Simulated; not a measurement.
# Cs2LiFeC6N6: field gradients as cell or settings change, part 2 of 4

More tests of how the quadrupolar parameters of Cs2LiFeC6N6 respond to changes of cell, atoms or settings. The cell is an entry of the Crystallography Open Database (COD). Its positions were relaxed in an earlier run. Planned: a check of dr2_threshold; a check of algorithm; a check of preconditioner; equal xy, yz and zx shear strains of +4 %, ions relaxed.

DFT, PBE, plane-wave PAW, default files, scalar-relativistic, as far as a step names no other.

### 3 A check on settings: scf.algorithm = density_mixing

File input.yaml:

```yaml
crystal:
  lattice:
    - [0.0, 5.2855, 5.2855]
    - [5.2855, 0.0, 5.2855]
    - [5.2855, 5.2855, 0.0]
  atoms:
    - { symbol: Cs, position: [0.25, 0.25, 0.25] }
    - { symbol: Cs, position: [0.75, 0.75, 0.75] }
    - { symbol: Li, position: [0.5, 0.5, 0.5] }
    - { symbol: Fe, position: [0.0, 0.0, 0.0], spin: 3.0 }
    - { symbol: C, position: [0.8200155972, 0.1799844028, 0.1799844028] }
    - { symbol: C, position: [0.1799844028, 0.8200155972, 0.1799844028] }
    - { symbol: C, position: [0.1799844028, 0.8200155972, 0.8200155972] }
    - { symbol: C, position: [0.8200155972, 0.1799844028, 0.8200155972] }
    - { symbol: C, position: [0.1799844028, 0.1799844028, 0.8200155972] }
    - { symbol: C, position: [0.8200155972, 0.8200155972, 0.1799844028] }
    - { symbol: "N", position: [0.7090416097, 0.2909583903, 0.2909583903] }
    - { symbol: "N", position: [0.2909583903, 0.7090416097, 0.2909583903] }
    - { symbol: "N", position: [0.2909583903, 0.7090416097, 0.7090416097] }
    - { symbol: "N", position: [0.7090416097, 0.2909583903, 0.7090416097] }
    - { symbol: "N", position: [0.2909583903, 0.2909583903, 0.7090416097] }
    - { symbol: "N", position: [0.7090416097, 0.7090416097, 0.2909583903] }
magnetization:
  spin_polarized: true
kpoints:
  mp_grid: { grid: [6, 6, 6] }
scf:
  occupations: { method: fermi_dirac, width: 0.05 }
  algorithm: density_mixing
hamiltonian:
  xc: pbe
  pseudopotentials: { kind: paw }
output:
  forces: true
  stress: true
  populations: true
  efg:
    quadrupole_moments_barn: { Cs: -0.00343, Li: -0.0401, Fe: 0.16, "N": 0.02044 }
    contact_densities: true
  write_density: true
  write_potential: true
  elf: true
  volumetric_format: npy
```

Launch:

```
$ dft run input.yaml --threads 4 --pin off --max-ram 8192MiB --backend cpu --events-out ev --progress --plain --runs-dir out
```

Standard output:

```text
Warning: RAYON_NUM_THREADS=4 ignored (pool sized by the plan → 4); use --threads N
Cs: output.efg is read without spin–orbit coupling, which moves field gradients at and beside such atoms by some per cent and up to a factor of two; PAW files take it under magnetization.noncollinear and magnetization.spin_orbit
Engine: dft, x86_64-unknown-linux-gnu
Pseudopotentials: kind: paw
Pseudopotential: Cs, paw, valence charge 9, recommended cutoff 420 eV (normal), Cs.paw
Pseudopotential: Li, paw, valence charge 3, recommended cutoff 420 eV (normal), Li.paw
Pseudopotential: Fe, paw, valence charge 16, recommended cutoff 420 eV (normal), Fe.paw
Pseudopotential: C, paw, valence charge 4, recommended cutoff 420 eV (normal), C.paw
Pseudopotential: N, paw, valence charge 5, recommended cutoff 420 eV (normal), N.paw
Functional definition: PBE
  parameter kappa = 0.804
  parameter beta = 0.06672455060314922
  exchange = pbe_x(kappa = kappa, mu = beta*pi^2/3)
  correlation = pbe_c(beta = beta)
Crystal: 16 atoms, lattice volume = 295.317 Å³
Basis set: ecut = 420 eV, 5817 PW (Γ), exchange–correlation on 100×100×100 points (8 copies of the dense FFT grid, shifted against one another)
Bands: 63, of which v1, the nominal top of the filled ones, is band 46 counted from 1 (45 counted from 0)
Symmetry: 48 space group operations
Space group: Fm-3m (ITA 225), of the structure as read, at distance tolerance 6.7e-5 Å
Magnetic group: BNS 225.116 (UNI 1618), of the structure as read, at distance tolerance 6.7e-5 Å
k-points: 16 of 216
Non-local potential: Cs, projectors of the file, l = 0: 3, l = 1: 2, l = 2: 2, l = 3: 2
Non-local potential: Li, projectors of the file, l = 0: 3, l = 1: 2, l = 2: 1
Non-local potential: Fe, projectors of the file, l = 0: 3, l = 1: 2, l = 2: 3, l = 3: 1
Non-local potential: C, projectors of the file, l = 0: 2, l = 1: 2, l = 2: 1
Non-local potential: N, projectors of the file, l = 0: 2, l = 1: 2, l = 2: 1
PAW form: soft (Blöchl's): semilocal exchange-correlation on the pseudo side does not see the compensation charge
PAW one-centre angular grid: Cs, 194 points (default); XC on 64 Gauss nodes
PAW one-centre angular grid: Li, 110 points (default); XC on 64 Gauss nodes
PAW one-centre angular grid: Fe, 590 points (default); XC on 64 Gauss nodes
PAW one-centre angular grid: C, 110 points (default); XC on 64 Gauss nodes
PAW one-centre angular grid: N, 110 points (default); XC on 64 Gauss nodes
Initial density: superposition of atomic densities (chi_scale 0.1, normalization cell, long waves kept (reshape's long-wave potential 0.02 eV rms))
Starting moments: Σ|m| = 3 μB on 1 of 16 sites
Initial wavefunctions: pseudopotential atomic-orbital guess
Functional: x = pbe(κ = 0.804, μ = 0.2195149727645171), c = pbe(β = 0.06672455060314922)
SCF iter   1: F=—  HF=-19843.617874 eV  |F-HF|=—  |Δ(HF+E_count)|=         —  Δρ=6.16e-2 (↑6.16e-2 ↓5.72e-2)  dr2=1.79e1  dr2_m=4.66e0  M=1.000 μB ∫|m|=1.316 μB  β_m=0.30  ethr=3.10e-3  ⟨swp⟩=6.1  Hψ=8505  notcnv=0  defer=50
Mixer restart at iter 1: flushing history
preconditioner: auto → Kerker (q_TF=auto, 2.242 Å⁻¹)  [metal: Δε(μ)=0.003 eV  Ē_g=11.874 eV  σ=0.050 eV  W_gap=0.01  n_scr=58 (ndim 8)  ℏωp=19.0 eV  f_vac=0.005  D(μ)=10.37/eV (n_scr^D=64)]
spin=Collinear: Kerker preconditioning applied to the charge; magnetization (m = ρ↑ − ρ↓) channel mixes plain (no charge-response kernel on spin).
SCF iter   2: F=—  HF=-19840.740599 eV  |F-HF|=—  |Δ(HF+E_count)|=    2.88e0  Δρ=4.35e-2 (↑3.88e-2 ↓4.35e-2)  dr2=9.28e0  dr2_m=2.38e0  M=1.000 μB ∫|m|=1.318 μB  β_m=0.62  ethr=3.10e-3  ⟨swp⟩=3.0  Hψ=3796  notcnv=0  defer=328
SCF iter   3: F=—  HF=-19839.163588 eV  |F-HF|=—  |Δ(HF+E_count)|=    1.58e0  Δρ=2.02e-2 (↑2.02e-2 ↓1.15e-2)  dr2=2.12e0  dr2_m=8.82e-2  M=1.000 μB ∫|m|=1.273 μB  β_m=0.55  ethr=3.10e-3  ⟨swp⟩=4.1  Hψ=4354  notcnv=0  defer=331
SCF iter   4: F=—  HF=-19838.584937 eV  |F-HF|=—  |Δ(HF+E_count)|=   5.79e-1  Δρ=4.26e-3 (↑4.22e-3 ↓4.26e-3)  dr2=5.61e-1  dr2_m=3.76e-4  M=1.000 μB ∫|m|=1.277 μB  β_m=0.65  ethr=2.33e-3  ⟨swp⟩=2.9  Hψ=4139  notcnv=0  defer=294
SCF iter   5: F=—  HF=-19838.522684 eV  |F-HF|=—  |Δ(HF+E_count)|=   6.23e-2  Δρ=4.91e-3 (↑3.97e-3 ↓4.91e-3)  dr2=1.86e-1  dr2_m=1.65e-3  M=1.000 μB ∫|m|=1.286 μB  β_m=0.62  ethr=6.17e-4  ⟨swp⟩=3.0  Hψ=3655  notcnv=0  defer=290
SCF iter   6: F=—  HF=-19838.562505 eV  |F-HF|=—  |Δ(HF+E_count)|=   3.98e-2  Δρ=2.59e-3 (↑1.45e-3 ↓2.59e-3)  dr2=5.51e-2  dr2_m=1.23e-3  M=1.000 μB ∫|m|=1.293 μB  β_m=0.81  ethr=2.05e-4  ⟨swp⟩=2.5  Hψ=3514  notcnv=0  defer=290
SCF iter   7: F=—  HF=-19838.587142 eV  |F-HF|=—  |Δ(HF+E_count)|=   2.46e-2  Δρ=6.91e-4 (↑5.48e-4 ↓6.91e-4)  dr2=6.09e-3  dr2_m=2.82e-5  M=1.000 μB ∫|m|=1.302 μB  β_m=0.91  ethr=6.05e-5  ⟨swp⟩=2.1  Hψ=3628  notcnv=0  defer=290
SCF iter   8: F=—  HF=-19838.590855 eV  |F-HF|=—  |Δ(HF+E_count)|=   3.71e-3  Δρ=6.39e-4 (↑6.04e-4 ↓6.39e-4)  dr2=5.23e-3  dr2_m=1.75e-6  M=1.000 μB ∫|m|=1.301 μB  β_m=0.95  ethr=6.70e-6  ⟨swp⟩=1.5  Hψ=2351  notcnv=0  defer=290
SCF iter   9: F=—  HF=-19838.591317 eV  |F-HF|=—  |Δ(HF+E_count)|=   4.63e-4  Δρ=2.06e-4 (↑2.00e-4 ↓2.06e-4)  dr2=6.26e-4  dr2_m=1.37e-7  M=1.000 μB ∫|m|=1.300 μB  β_m=0.98  ethr=5.75e-6  ⟨swp⟩=2.0  Hψ=3267  notcnv=0  defer=290
SCF iter  10: F=—  HF=-19838.591297 eV  |F-HF|=—  |Δ(HF+E_count)|=   2.02e-5  Δρ=5.50e-5 (↑5.24e-5 ↓5.50e-5)  dr2=7.37e-5  dr2_m=2.93e-8  M=1.000 μB ∫|m|=1.300 μB  β_m=0.99  ethr=6.88e-7  ⟨swp⟩=2.2  Hψ=3033  notcnv=0  defer=290
SCF iter  11: F=—  HF=-19838.591277 eV  |F-HF|=—  |Δ(HF+E_count)|=   2.02e-5  Δρ=3.81e-5 (↑3.81e-5 ↓3.30e-5)  dr2=1.66e-5  dr2_m=2.01e-8  M=1.000 μB ∫|m|=1.300 μB  β_m=0.99  ethr=8.10e-8  ⟨swp⟩=2.0  Hψ=3037  notcnv=0  defer=290
SCF iter  12: F=—  HF=-19838.591277 eV  |F-HF|=—  |Δ(HF+E_count)|=   2.75e-7  Δρ=5.64e-6 (↑5.38e-6 ↓5.64e-6)  dr2=7.95e-7  dr2_m=5.76e-10  M=1.000 μB ∫|m|=1.300 μB  β_m=1.00  ethr=1.83e-8  ⟨swp⟩=3.0  Hψ=3429  notcnv=0  defer=290
SCF iter  13: F=—  HF=-19838.591278 eV  |F-HF|=—  |Δ(HF+E_count)|=   8.25e-7  Δρ=3.11e-6 (↑3.11e-6 ↓3.04e-6)  dr2=1.70e-7  dr2_m=1.82e-11  M=1.000 μB ∫|m|=1.300 μB  β_m=0.99  ethr=8.73e-10  ⟨swp⟩=2.0  Hψ=3034  notcnv=0  defer=290
SCF iter  14: F=-19838.591278 eV  HF=-19838.591278 eV  |F-HF|=1.86e-8  |Δ(HF+E_count)|=   2.49e-8  Δρ=1.64e-6 (↑1.28e-6 ↓1.64e-6)  dr2=2.85e-8  dr2_m=2.11e-10  M=1.000 μB ∫|m|=1.300 μB  ethr=1.10e-10  ⟨swp⟩=17.1  Hψ=16748  notcnv=0
SCF 1 converged in 14 iterations: F = -19838.591278 eV  dr2 = 2.85e-8
SCF converged after 14 iterations
Magnetization: 1.0000 μB (46.0000 up, 45.0000 down)
Absolute magnetization: 1.3003 μB (∫|ρ↑−ρ↓|, with the PAW one-centre terms)
Spin contamination: 0.0137 ħ² per cell (⟨S²⟩ above its minimum at these occupations)
Per-site moments (μB) at R_I (Å): [(0.0003449196132197153, 1.551993583848168), (0.0003449196132196638, 1.5519935838481678), (-0.0006543646220689218, 0.9115337781572136), (0.8018221147148098, 0.7848287378245049), (-0.007200825227592916, 0.4839062340182813), (-0.007200825227592894, 0.4839062340182813), (-0.0072008252275928735, 0.4839062340182809), (-0.007200825227592867, 0.4839062340182809), (-0.007200825227592913, 0.4839062340182813), (-0.007200825227592888, 0.4839062340182809), (0.012795452834905739, 0.4839062340182813), (0.012795452834905746, 0.4839062340182813), (0.012795452834905678, 0.4839062340182809), (0.012795452834905716, 0.4839062340182809), (0.012795452834905744, 0.4839062340182813), (0.012795452834905697, 0.4839062340182809)]
Free energy (F): -19838.591278 eV
Harris-Foulkes:  -19838.591278 eV  (|F-HF|=1.86e-8)
Internal energy: -19838.518018 eV  (E = F + TS)
E sigma→0 (E₀):  -19838.554648 eV
Entropy (-TS):   -0.073260 eV (-4.579 meV/atom)
Fermi energy:    2.352837 eV
--- Per-component energies (eV) ---
  E_band       = -899.276247
  E_kinetic    = 1945.968046
  E_local      = -8408.319083  (includes V_loc(G=0)·N_el)
  E_nonlocal   = 686.692844
  E_hartree    = 3292.316100
  E_xc         = -1113.613185
  E_vxc        = -1215.439492  (∫ρ·V_xc dr)
  E_paw        = -12870.703502  (= ΣΔE_a)
  E_vpaw       = -492.803124  (= ΣTr[D̂ρ^β])
  E_aug_tail   = 0.001541  (compensation charges beyond the density's cutoff)
  E_ewald      = -3370.860778
  E_smearing   = -0.073260  (= −TS)
  E_closure    = 0.000000  (closes the sum)
  Σ components = -19838.591278   (vs F -19838.591278, Δ=0.00e0)
--- Forces (eV/Å), atoms counted from 1 ---
  atom   1  Cs     0.00000000     0.00000000     0.00000000
  atom   2  Cs     0.00000000    -0.00000000    -0.00000000
  atom   3  Li     0.00000000    -0.00000000    -0.00000000
  atom   4  Fe    -0.00000000     0.00000000     0.00000000
  atom   5  C      0.00318021     0.00000000    -0.00000000
  atom   6  C     -0.00000000     0.00318021     0.00000000
  atom   7  C     -0.00318021    -0.00000000     0.00000000
  atom   8  C      0.00000000    -0.00318021    -0.00000000
  atom   9  C      0.00000000    -0.00000000     0.00318021
  atom  10  C      0.00000000    -0.00000000    -0.00318021
  atom  11  N     -0.00274587    -0.00000000    -0.00000000
  atom  12  N      0.00000000    -0.00274587    -0.00000000
  atom  13  N      0.00274587     0.00000000     0.00000000
  atom  14  N     -0.00000000     0.00274587    -0.00000000
  atom  15  N     -0.00000000     0.00000000    -0.00274587
  atom  16  N      0.00000000    -0.00000000     0.00274587
  max |Σ_I F_I| component: 1.01e-17 eV/Å
--- Stress (GPa, compression-positive) ---
        0.516281       0.000000      -0.000000
       -0.000000       0.516281       0.000000
       -0.000000       0.000000       0.516281
  P = ⅓ Tr σ = 0.5163 GPa (5.163 kbar)
--- PAW observables at the nuclei: V_zz in 10²¹ V/m², potentials from the cell's mean, atoms counted from 1 ---
  atom   1  Cs V_zz =    +0.000000   η = 0.0000   by run symmetry: forbidden   C_q = -0.0000 MHz
            electrostatic potential = -9370.712129 V   contact ρ = 1900597.387281 e/Å³   contact ρ_s (e/Å³): all electrons +0.016672, valence +0.014990
  atom   2  Cs V_zz =    +0.000000   η = 0.0000   by run symmetry: forbidden   C_q = -0.0000 MHz
            electrostatic potential = -9370.712129 V   contact ρ = 1900597.387281 e/Å³   contact ρ_s (e/Å³): all electrons +0.016672, valence +0.014990
  atom   3  Li V_zz =    -0.000000   η = 0.0000   by run symmetry: forbidden   C_q = +0.0000 MHz
            electrostatic potential = -167.509892 V   contact ρ = 94.350931 e/Å³   contact ρ_s (e/Å³): all electrons -0.002714, valence -0.002610
  atom   4  Fe V_zz =    +0.000000   η = 0.0000   by run symmetry: forbidden   C_q = +0.0000 MHz
            electrostatic potential = -3197.775542 V   contact ρ = 100583.056858 e/Å³   contact ρ_s (e/Å³): all electrons -0.670364, valence +1.344604
  atom   5  C  V_zz =    -5.141404   η = 0.0000   by run symmetry: allowed
            electrostatic potential = -411.154604 V   contact ρ = 871.104536 e/Å³   contact ρ_s (e/Å³): all electrons -0.145552, valence -0.156276
  atom   6  C  V_zz =    -5.141404   η = 0.0000   by run symmetry: allowed
            electrostatic potential = -411.154604 V   contact ρ = 871.104536 e/Å³   contact ρ_s (e/Å³): all electrons -0.145552, valence -0.156276
  atom   7  C  V_zz =    -5.141404   η = 0.0000   by run symmetry: allowed
            electrostatic potential = -411.154604 V   contact ρ = 871.104536 e/Å³   contact ρ_s (e/Å³): all electrons -0.145552, valence -0.156276
  atom   8  C  V_zz =    -5.141404   η = 0.0000   by run symmetry: allowed
            electrostatic potential = -411.154604 V   contact ρ = 871.104536 e/Å³   contact ρ_s (e/Å³): all electrons -0.145552, valence -0.156276
  atom   9  C  V_zz =    -5.141404   η = 0.0000   by run symmetry: allowed
            electrostatic potential = -411.154604 V   contact ρ = 871.104536 e/Å³   contact ρ_s (e/Å³): all electrons -0.145552, valence -0.156276
  atom  10  C  V_zz =    -5.141404   η = 0.0000   by run symmetry: allowed
            electrostatic potential = -411.154604 V   contact ρ = 871.104536 e/Å³   contact ρ_s (e/Å³): all electrons -0.145552, valence -0.156276
  atom  11  N  V_zz =    -7.576521   η = 0.0000   by run symmetry: allowed   C_q = -3.7446 MHz
            electrostatic potential = -510.688834 V   contact ρ = 1418.220461 e/Å³   contact ρ_s (e/Å³): all electrons +0.016407, valence +0.047813
  atom  12  N  V_zz =    -7.576521   η = 0.0000   by run symmetry: allowed   C_q = -3.7446 MHz
            electrostatic potential = -510.688834 V   contact ρ = 1418.220461 e/Å³   contact ρ_s (e/Å³): all electrons +0.016407, valence +0.047813
  atom  13  N  V_zz =    -7.576521   η = 0.0000   by run symmetry: allowed   C_q = -3.7446 MHz
            electrostatic potential = -510.688834 V   contact ρ = 1418.220461 e/Å³   contact ρ_s (e/Å³): all electrons +0.016407, valence +0.047813
  atom  14  N  V_zz =    -7.576521   η = 0.0000   by run symmetry: allowed   C_q = -3.7446 MHz
            electrostatic potential = -510.688834 V   contact ρ = 1418.220461 e/Å³   contact ρ_s (e/Å³): all electrons +0.016407, valence +0.047813
  atom  15  N  V_zz =    -7.576521   η = 0.0000   by run symmetry: allowed   C_q = -3.7446 MHz
            electrostatic potential = -510.688834 V   contact ρ = 1418.220461 e/Å³   contact ρ_s (e/Å³): all electrons +0.016407, valence +0.047813
  atom  16  N  V_zz =    -7.576521   η = 0.0000   by run symmetry: allowed   C_q = -3.7446 MHz
            electrostatic potential = -510.688834 V   contact ρ = 1418.220461 e/Å³   contact ρ_s (e/Å³): all electrons +0.016407, valence +0.047813
--- Band table (eV; the first three rows and the last of 32) ---
  k-point 0 ↑: bands = ["-84.8843", "-50.9244", "-50.9244", "-50.9244", "-40.1426", "-17.9156", "-17.9010", "-14.3230", "-14.1486", "-14.1486", "-14.1486", "-14.0724", "-14.0724", "-5.7576", "-4.8400", "-4.8400", "-4.8400", "-4.7569", "-4.7569", "-4.7569", "-3.1597", "-3.1597", "-3.1597", "-3.1145", "-3.1145", "-1.9018", "-1.4518", "-1.4518", "-1.4518", "-0.5168", "-0.5168", "-0.5168", "-0.3634", "-0.3634", "-0.1823", "-0.1823", "-0.1823", "0.2003", "0.2003", "0.2003", "0.3494", "0.3494", "0.3494", "1.4051", "1.4051", "1.4051", "6.1125", "6.1125", "6.9005", "6.9005", "6.9005", "7.2834", "7.5370", "7.5370", "7.5370", "8.3059", "8.3059", "8.4940", "8.4940", "8.4940", "9.8260", "10.0044", "10.0044"]
[... 3 lines left out ...]
--- Löwdin populations: 16 sites ---
  site symbol       q [e]    m [muB]
     0     Cs      8.1444    -0.0000
     1     Cs      8.1444    -0.0000
     2     Li      2.3645    -0.0013
     3     Fe     15.3762     0.9277
     4      C      4.1018    -0.0273
     5      C      4.1018    -0.0273
     6      C      4.1018    -0.0273
     7      C      4.1018    -0.0273
     8      C      4.1018    -0.0273
     9      C      4.1018    -0.0273
    10      N      5.2875     0.0395
    11      N      5.2875     0.0395
    12      N      5.2875     0.0395
    13      N      5.2875     0.0395
    14      N      5.2875     0.0395
    15      N      5.2875     0.0395
  spilling = 0.006973 (of n_electrons = 91.000000)
```

It took 12 s on 4 threads of an x86-64 CPU, shared host; peak memory 1.2 GiB.

At the end: no gap over 0.1 eV on the mesh, largest force 0.003 eV/Å, pressure 0.5 GPa, net moment 1.00 μB.

Beside the values of step 1 (V_zz in 10²¹ V/m²):

```csv
site,atoms,"V_zz, PBE relaxed","V_zz, algorithm density_mixing","η, PBE relaxed","η, algorithm density_mixing","m, PBE relaxed (μB)","m, algorithm density_mixing (μB)"
Cs,"1, 2",0.00,0.00,–,–,0.00,0.00
Li,3,0.00,0.00,–,–,0.00,0.00
Fe,4,0.00,0.00,–,–,0.80,0.80
C,"5, 6, 7, …",-5.14,-5.14,0.00,0.00,-0.01,-0.01
N,"11, 12, 13, …",-7.58,-7.58,0.00,0.00,0.01,0.01
```

The sizes of the gradients above 0.15 moved by less than 0.1 % at any site. The free energy stayed within 0.1 meV/atom.

Density in a lattice plane of the grid's cell (edges 7.47 and 7.47 Å, at 0.180 of the third edge), which holds C.

Values in e/Å³, 12 rows by 12 columns:
```
0.36 0.81 0.72 0.25 0.06 0.02 0.02 0.07 0.29 0.79 0.75 0.34
0.27 0.96 1.75 1.53 0.43 0.07 0.02 0.10 0.54 1.70 1.79 0.75
0.18 0.24 0.95 1.84 1.30 0.31 0.04 0.06 0.44 1.52 1.70 0.79
0.09 0.05 0.12 0.35 0.57 0.35 0.07 0.03 0.11 0.44 0.54 0.29
0.04 0.02 0.02 0.04 0.08 0.10 0.05 0.02 0.03 0.06 0.10 0.07
0.03 0.07 0.10 0.06 0.02 0.02 0.02 0.05 0.07 0.04 0.02 0.02
0.03 0.21 0.62 0.57 0.17 0.02 0.02 0.10 0.35 0.31 0.07 0.02
0.03 0.24 1.03 1.06 0.92 0.17 0.02 0.08 0.57 1.30 0.43 0.06
0.03 0.09 0.74 0.94 1.06 0.57 0.06 0.04 0.35 1.84 1.53 0.25
0.08 0.03 0.16 0.74 1.03 0.62 0.10 0.02 0.12 0.95 1.75 0.72
0.17 0.04 0.03 0.09 0.24 0.21 0.07 0.02 0.05 0.24 0.96 0.81
0.25 0.17 0.08 0.03 0.03 0.03 0.03 0.04 0.09 0.18 0.27 0.36
```
Columns run along the first of these edges and rows up along the second, over one cell in 12 and 12 even steps from the bottom left corner. Atoms in the plane (fractional): C at (0.82, 0.18), C at (0.82, 0.82), C at (0.18, 0.82).

ELF in the same plane.

Ten even steps from ' ' (0.01) to '@' (0.90):
```
::**%%%%##++--..            ::==++##%%%%**::....
--##@@%%**####++--..      ..--++####**%%@@%%--..
::##@@**::==%%%%**++::    ..==**##%%**..==@@%%==
::==%%##::::##@@%%##++::    ==**##%%%%==..++@@##
--::++%%**++%%@@%%%%##++    ::**##%%%%@@##++####
==....==**##%%%%%%%%%%##--    --##%%%%%%%%%%##**
::      ::==**########**==      --**########**++
            ::--==++++==::        ..==++++++==::
                ..::::..                ::::..  
    ::==++==::              ..--==::            
  --##%%@@@@%%**--        ..==**####**--..      
  ++%%@@@@@@@@@@%%++..    ..==**##%%##**==::    
  ==%%@@@@%%%%@@@@@@**..  ..==**##%%%%%%**==..  
  ::##@@@@##==++@@@@@@==    ::++##%%@@@@%%**==..
    ==%%@@@@++==##@@@@##::    ==##%%%%##%%%%**--
..    ++%%@@@@%%%%@@@@%%==    ::++##++..::**##++
--      ==%%@@@@@@@@@@%%++      --**##++::++####
==..      ::**%%@@@@@@##--        --**@@@@@@@@##
--..          ::++****--..        ..::++##%%%%**
::--====::..                  ..--==--::::----::
```
Columns run along the first of these edges and rows up along the second, over one cell in 24 and 20 even steps from the bottom left corner. Atoms in the plane (fractional): C at (0.82, 0.18), C at (0.82, 0.82), C at (0.18, 0.82).

Both are smooth fields of the valence electrons: close to the nuclei they are not physical.

Spin density (up less down) in a lattice plane of the grid's cell (edges 7.47 and 7.47 Å, at 0.180 of the third edge), which holds C.

Values in e/Å³, 12 rows by 12 columns:
```
 0.01 -0.01 -0.01  0.00  0.00  0.00  0.00  0.00  0.00 -0.01 -0.01  0.02
 0.00 -0.01 -0.02  0.00  0.00  0.00  0.00  0.00  0.00  0.00 -0.02 -0.01
 0.00  0.00 -0.01  0.00  0.01  0.00  0.00  0.00  0.01  0.01  0.00 -0.01
 0.00  0.00  0.00  0.00  0.01  0.00  0.00  0.00  0.00  0.01  0.00  0.00
 0.00  0.00  0.00  0.00  0.00  0.00  0.00  0.00  0.00  0.00  0.00  0.00
 0.00  0.00  0.00  0.00  0.00  0.00  0.00  0.00  0.00  0.00  0.00  0.00
 0.00  0.00  0.00  0.00  0.00  0.00  0.00  0.00  0.00  0.00  0.00  0.00
 0.00  0.00  0.00  0.00  0.00  0.00  0.00  0.00  0.01  0.01  0.00  0.00
 0.00  0.00  0.00  0.00  0.00  0.00  0.00  0.00  0.00  0.00  0.00  0.00
 0.00  0.00  0.00  0.00  0.00  0.00  0.00  0.00  0.00 -0.01 -0.02 -0.01
 0.00  0.00  0.00  0.00  0.00  0.00  0.00  0.00  0.00  0.00 -0.01 -0.01
 0.00  0.00  0.00  0.00  0.00  0.00  0.00  0.00  0.00  0.00  0.00  0.01
```
Columns run along the first of these edges and rows up along the second, over one cell in 12 and 12 even steps from the bottom left corner. Atoms in the plane (fractional): C at (0.82, 0.18), C at (0.82, 0.82), C at (0.18, 0.82).

The highest ELF values outside the cores: 0.95 in the shell around N, 0.7 Å from N; 0.92 on the C–Fe line, 0.7 Å from C; 0.86 on the N–C line, 0.6 Å from N.

[end of part 2 of 4]
